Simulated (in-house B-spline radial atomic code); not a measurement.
# Lr⁷⁴⁺: excited configurations

How much energy does it take to promote electrons of Lr⁷⁴⁺ to other shells? Each configuration is solved by itself and compared with the reference.

The numbers are computed with in-house B-spline radial atomic code version 1 (Dirac-Hartree-Fock, average of configuration, Fermi nucleus, basis-set limit), except any that are marked as measured or tabulated.

## Step 1: The atom as given

* element: lawrencium (Z = 103)
* charge: +74
* electrons: 29
* configuration: [Ar] 3d10 4s1
* Hamiltonian: Dirac-Coulomb
* nucleus: Fermi, rms radius 5.947 fm

The outer shells:

[Ar] 3d10 4s1
```
[Ar] core
3d [↑↓][↑↓][↑↓][↑↓][↑↓]
4s [↑ ]
```

The boxes draw the filling by Hund's rule, which heavy ions in jj coupling don't follow; these runs average over all states of the configuration.

Input settings:

```ini
Z = 103
electrons = 29.0
configuration = [Ar] 3d10 4s1
hamiltonian = dirac
method = hf
spin_polarised = False
nucleus = fermi
rms_radius = 5.946506266393366
mass_number = 266
atomic_mass = 266.119874
speed_of_light = 137.035999084
```

From the earlier run of the reference: total energy -32340.584871 hartree. Levels, eight at most:

| orbital | occupation | energy (eV) | <r> (bohr) |
| --- | --- | --- | --- |
| 2p1/2 | 2 | -34560.2 | 0.03729 |
| 2p3/2 | 4 | -27683.6 | 0.04901 |
| 3s1/2 | 2 | -12897.0 | 0.1210 |
| 3p1/2 | 2 | -12474.5 | 0.1127 |
| 3p3/2 | 4 | -10754.3 | 0.1319 |
| 3d3/2 | 4 | -10140.7 | 0.1128 |
| 3d5/2 | 6 | -9814.11 | 0.1183 |
| 4s1/2 | 1 | -6402.51 | 0.2391 |

## Step 2: [Ar] 3d10 4p1

Changes to the settings of step 1:

```diff
@@ -2,3 +2,3 @@
 electrons = 29.0
-configuration = [Ar] 3d10 4s1
+configuration = [Ar] 3d10 4p1
 hamiltonian = dirac
```

From the run's result record (rounded, not every field):

```text
status: converged
iterations: 8
energy [hartree]: {"total": -32319.0237373, "kinetic": 43789.9908695, "nuclear": -80168.2713151, "coulomb": 4430.68444667, "exact_exchange": -371.427738305}
breit [hartree]: {"gaunt": 58.3543, "retardation": -5.731685, "frequency_dependence": -1.679607}
qed [hartree]: {"self_energy": 55.74466, "uehling": -16.87886, "wichmann_kroll": 1.006724}
recoil [hartree]: 0.03842687
total_with_corrections [hartree]: -32228.1697756
orbitals [hartree, bohr; first row names the columns]:
  - ["name", "occ", "eps", "<r>"]
  - ["1s1/2", 2.0, -5861.4188, 0.011429]
  - ["2s1/2", 2.0, -1305.0024, 0.046914]
  - ["2p1/2", 2.0, -1270.216, 0.037284]
  - ["2p3/2", 4.0, -1017.499, 0.049012]
  - ["3s1/2", 2.0, -473.97939, 0.12101]
  - ["3p1/2", 2.0, -458.60496, 0.11267]
  - ["3p3/2", 4.0, -395.37349, 0.13186]
  - ["3d3/2", 4.0, -372.81297, 0.1128]
  - ["3d5/2", 6.0, -360.80947, 0.11831]
  - ["4p1/2", 0.33333, -228.62941, 0.23331]
  - ["4p3/2", 0.66667, -206.27296, 0.2603]
sum_r [bohr^k]: {"-1": 778.7165, "1": 2.794485, "2": 0.3941417}
energy_minus_base [hartree]: 21.5611337
energy_minus_base_with_corrections [hartree]: 21.3889677
```

It took 0.62 s on 1 thread, shared host.

energy_minus_base is the energy less that of the reference run.

## Step 3: [Ar] 3d10 6d1

Changes to the settings of step 2:

```diff
@@ -2,3 +2,3 @@
 electrons = 29.0
-configuration = [Ar] 3d10 4p1
+configuration = [Ar] 3d10 6d1
 hamiltonian = dirac
```

Result record:

```text
status: converged
iterations: 7
energy [hartree]: {"total": -32188.8149033, "kinetic": 43625.6246813, "nuclear": -79803.0168638, "coulomb": 4358.62201143, "exact_exchange": -370.044732289}
breit [hartree]: {"gaunt": 58.03301, "retardation": -5.683971, "frequency_dependence": -1.663389}
qed [hartree]: {"self_energy": 55.69364, "uehling": -16.87189, "wichmann_kroll": 1.006166}
recoil [hartree]: 0.03840239
total_with_corrections [hartree]: -32098.2629332
orbitals [hartree, bohr; first row names the columns]:
  - ["name", "occ", "eps", "<r>"]
  - ["1s1/2", 2.0, -5864.7629, 0.011428]
  - ["2s1/2", 2.0, -1307.809, 0.046906]
  - ["2p1/2", 2.0, -1273.105, 0.037278]
  - ["2p3/2", 4.0, -1020.2638, 0.049001]
  - ["3s1/2", 2.0, -476.27978, 0.12095]
  - ["3p1/2", 2.0, -460.92229, 0.1126]
  - ["3p3/2", 4.0, -397.59864, 0.13175]
  - ["3d3/2", 4.0, -375.17088, 0.11268]
  - ["3d5/2", 6.0, -363.14001, 0.11819]
  - ["6d3/2", 0.4, -84.237259, 0.62722]
  - ["6d5/2", 0.6, -83.019198, 0.63716]
sum_r [bohr^k]: {"-1": 775.1702, "1": 3.174407, "2": 0.7745442}
energy_minus_base [hartree]: 151.769968
energy_minus_base_with_corrections [hartree]: 151.29581
```

Wall time 0.62 s (1 thread, shared host).

## Step 4: [Ar] 3d9 4s1 8d1

Changes to the settings of step 3:

```diff
@@ -2,3 +2,3 @@
 electrons = 29.0
-configuration = [Ar] 3d10 6d1
+configuration = [Ar] 3d9 4s1 8d1
 hamiltonian = dirac
```

Result record:

```text
status: converged
iterations: 7
energy [hartree]: {"total": -32021.577631, "kinetic": 43537.8137332, "nuclear": -79439.8588358, "coulomb": 4238.86638067, "exact_exchange": -358.398909044}
breit [hartree]: {"gaunt": 57.7676, "retardation": -5.645748, "frequency_dependence": -1.655859}
qed [hartree]: {"self_energy": 56.02624, "uehling": -16.98055, "wichmann_kroll": 1.012158}
recoil [hartree]: 0.03859822
total_with_corrections [hartree]: -31931.0151944
orbitals [hartree, bohr; first row names the columns]:
  - ["name", "occ", "eps", "<r>"]
  - ["1s1/2", 2.0, -5869.4195, 0.011429]
  - ["2s1/2", 2.0, -1312.7972, 0.046889]
  - ["2p1/2", 2.0, -1277.9993, 0.037268]
  - ["2p3/2", 4.0, -1025.1052, 0.048975]
  - ["3s1/2", 2.0, -479.74117, 0.12064]
  - ["3p1/2", 2.0, -464.35752, 0.1123]
  - ["3p3/2", 4.0, -400.65867, 0.13137]
  - ["3d3/2", 3.6, -378.87941, 0.11223]
  - ["3d5/2", 5.4, -366.74551, 0.1177]
  - ["4s1/2", 1.0, -238.73881, 0.23771]
  - ["8d3/2", 0.4, -46.596994, 1.1665]
  - ["8d5/2", 0.6, -46.093562, 1.1798]
sum_r [bohr^k]: {"-1": 771.6472, "1": 3.830161, "2": 1.915458}
energy_minus_base [hartree]: 319.00724
energy_minus_base_with_corrections [hartree]: 318.543549
```

It took 0.75 s on 1 thread, shared host.

## Step 5: Configuration [Ne] 3s2 3p5 3d10 4s1 8p1

Changes to the settings of step 4:

```diff
@@ -2,3 +2,3 @@
 electrons = 29.0
-configuration = [Ar] 3d9 4s1 8d1
+configuration = [Ne] 3s2 3p5 3d10 4s1 8p1
 hamiltonian = dirac
```

Result record:

```text
status: converged
iterations: 8
energy [hartree]: {"total": -31972.8326234, "kinetic": 43406.0683432, "nuclear": -79265.7886867, "coulomb": 4243.63337815, "exact_exchange": -356.745658111}
breit [hartree]: {"gaunt": 57.29952, "retardation": -5.584962, "frequency_dependence": -1.613719}
qed [hartree]: {"self_energy": 55.87977, "uehling": -16.95786, "wichmann_kroll": 1.010425}
recoil [hartree]: 0.03862742
total_with_corrections [hartree]: -31882.7608274
orbitals [hartree, bohr; first row names the columns]:
  - ["name", "occ", "eps", "<r>"]
  - ["1s1/2", 2.0, -5870.5106, 0.011427]
  - ["2s1/2", 2.0, -1312.5656, 0.04688]
  - ["2p1/2", 2.0, -1277.9052, 0.037284]
  - ["2p3/2", 4.0, -1024.8085, 0.049011]
  - ["3s1/2", 2.0, -479.08199, 0.12068]
  - ["3p1/2", 1.6667, -464.1883, 0.1123]
  - ["3p3/2", 3.3333, -400.59629, 0.13135]
  - ["3d3/2", 4.0, -378.31499, 0.1123]
  - ["3d5/2", 6.0, -366.21898, 0.11777]
  - ["4s1/2", 1.0, -238.64349, 0.23778]
  - ["8p1/2", 0.33333, -49.980055, 1.1117]
  - ["8p3/2", 0.66667, -47.608106, 1.1679]
sum_r [bohr^k]: {"-1": 769.9568, "1": 3.796334, "2": 1.842002}
energy_minus_base [hartree]: 367.752248
energy_minus_base_with_corrections [hartree]: 366.797916
```

Run time: 1.6 s. Hardware: 1 thread, shared host.

Radial density 4πr²n(r) and radial functions P(r) = rR(r):

| r (bohr) | 4πr²n | 3p3/2 | 4s1/2 | 8p3/2 |
| --- | --- | --- | --- | --- |
| 0.00131 | 58.17 | 0.0297 | 0.5479 | 0.0063 |
| 0.00200 | 88.74 | 0.0628 | 0.6557 | 0.0133 |
| 0.00305 | 125.1 | 0.1298 | 0.7358 | 0.0275 |
| 0.00466 | 157.8 | 0.2614 | 0.7365 | 0.0552 |
| 0.00711 | 170.1 | 0.5015 | 0.5782 | 0.1055 |
| 0.0109 | 154.7 | 0.9004 | 0.1728 | 0.1875 |
| 0.0166 | 141.7 | 1.4245 | -0.4562 | 0.2900 |
| 0.0253 | 171.8 | 1.8425 | -1.0268 | 0.3537 |
| 0.0387 | 193.8 | 1.5578 | -0.8779 | 0.2378 |
| 0.0591 | 153.2 | -0.0378 | 0.4172 | -0.1530 |
| 0.0903 | 162.7 | -2.2976 | 1.5618 | -0.4542 |
| 0.138 | 122.9 | -2.9386 | 0.1278 | 0.0838 |
| 0.211 | 27.67 | -1.4117 | -2.3126 | 0.4909 |
| 0.322 | 3.629 | -0.2103 | -1.6608 | -0.6296 |
| 0.492 | 0.5013 | -0.0057 | -0.2374 | 0.6053 |
| 0.751 | 0.6040 | 0.0000 | -0.0043 | -0.6986 |
| 1.15 | 1.009 | 0.0000 | 0.0000 | 0.9065 |
| 1.75 | 0.1882 | 0.0000 | 0.0000 | 0.4729 |
| 2.68 | 8.964e-06 | 0.0000 | 0.0000 | 0.0034 |
| 4.09 | 7.270e-09 | 0.0000 | 0.0000 | 0.0000 |

Clear maxima of the radial density (full grid of the record): 0.0071, 0.039, 0.090, 0.75, 1.4 bohr.

## Step 6: [Ar] 3d9 4s1 4d1

Changes to the settings of step 5:

```diff
@@ -2,3 +2,3 @@
 electrons = 29.0
-configuration = [Ne] 3s2 3p5 3d10 4s1 8p1
+configuration = [Ar] 3d9 4s1 4d1
 hamiltonian = dirac
```

Result record:

```text
status: converged
iterations: 8
energy [hartree]: {"total": -32170.5345987, "kinetic": 43691.2668367, "nuclear": -79837.7188284, "coulomb": 4335.73895667, "exact_exchange": -359.821563623}
breit [hartree]: {"gaunt": 57.93988, "retardation": -5.678695, "frequency_dependence": -1.65626}
qed [hartree]: {"self_energy": 56.02255, "uehling": -16.97795, "wichmann_kroll": 1.012008}
recoil [hartree]: 0.03863956
total_with_corrections [hartree]: -32079.83443
orbitals [hartree, bohr; first row names the columns]:
  - ["name", "occ", "eps", "<r>"]
  - ["1s1/2", 2.0, -5865.5255, 0.011429]
  - ["2s1/2", 2.0, -1309.0269, 0.046895]
  - ["2p1/2", 2.0, -1274.1868, 0.037274]
  - ["2p3/2", 4.0, -1021.3583, 0.048986]
  - ["3s1/2", 2.0, -476.49439, 0.12073]
  - ["3p1/2", 2.0, -461.05904, 0.1124]
  - ["3p3/2", 4.0, -397.48889, 0.13152]
  - ["3d3/2", 3.6, -375.59514, 0.11236]
  - ["3d5/2", 5.4, -363.49812, 0.11784]
  - ["4s1/2", 1.0, -236.34591, 0.23835]
  - ["4d3/2", 0.4, -197.89604, 0.24455]
  - ["4d5/2", 0.6, -193.51122, 0.25127]
sum_r [bohr^k]: {"-1": 775.5098, "1": 2.907262, "2": 0.4397048}
energy_minus_base [hartree]: 170.050272
energy_minus_base_with_corrections [hartree]: 169.724313
```

Run time: 0.74 s. Hardware: 1 thread, shared host.

## Step 7: All configurations in order

| net move | configuration | energy above the reference (eV) | with Breit, QED, recoil (eV) | largest <r> (bohr) |
| --- | --- | --- | --- | --- |
| 4s → 4p | [Ar] 3d10 4p1 | 586.71 | 582.02 | 0.260 |
| 4s → 6d | [Ar] 3d10 6d1 | 4129.87 | 4116.97 | 0.637 |
| 3d → 4d | [Ar] 3d9 4s1 4d1 | 4627.30 | 4618.43 | 0.251 |
| 3d → 8d | [Ar] 3d9 4s1 8d1 | 8680.63 | 8668.01 | 1.18 |
| 3p → 8p | [Ne] 3s2 3p5 3d10 4s1 8p1 | 10007.0 | 9981.08 | 1.17 |

Quantum defects of the promoted electron, δ = n − ζ/√(−2ε) with ζ = 75 and ε its orbital energy in hartree:

| promotion | δ |
| --- | --- |
| 4s → 6d | 0.197 |
| 3d → 8d | 0.206 |
| 3p → 8p | 0.377 |

What this shows: At the bottom stands 4s → 4p (586.71 eV), at the top 3p → 8p (10007.0 eV). 2 of them lie more than 2 % above the ionisation threshold that Koopmans' theorem gives (6402.51 eV), where such states can decay by emitting an electron. Of those tabulated, the defect is largest for 8p (0.38) and least for 6d (0.20); at this charge much of the defect is relativistic. Two partly filled shells share a symmetry and can mix in the average, which may lower the energy, for: 3d → 4d; 3d → 8d; 3p → 8p. These are averages over configurations, without correlation, not spectroscopic levels.
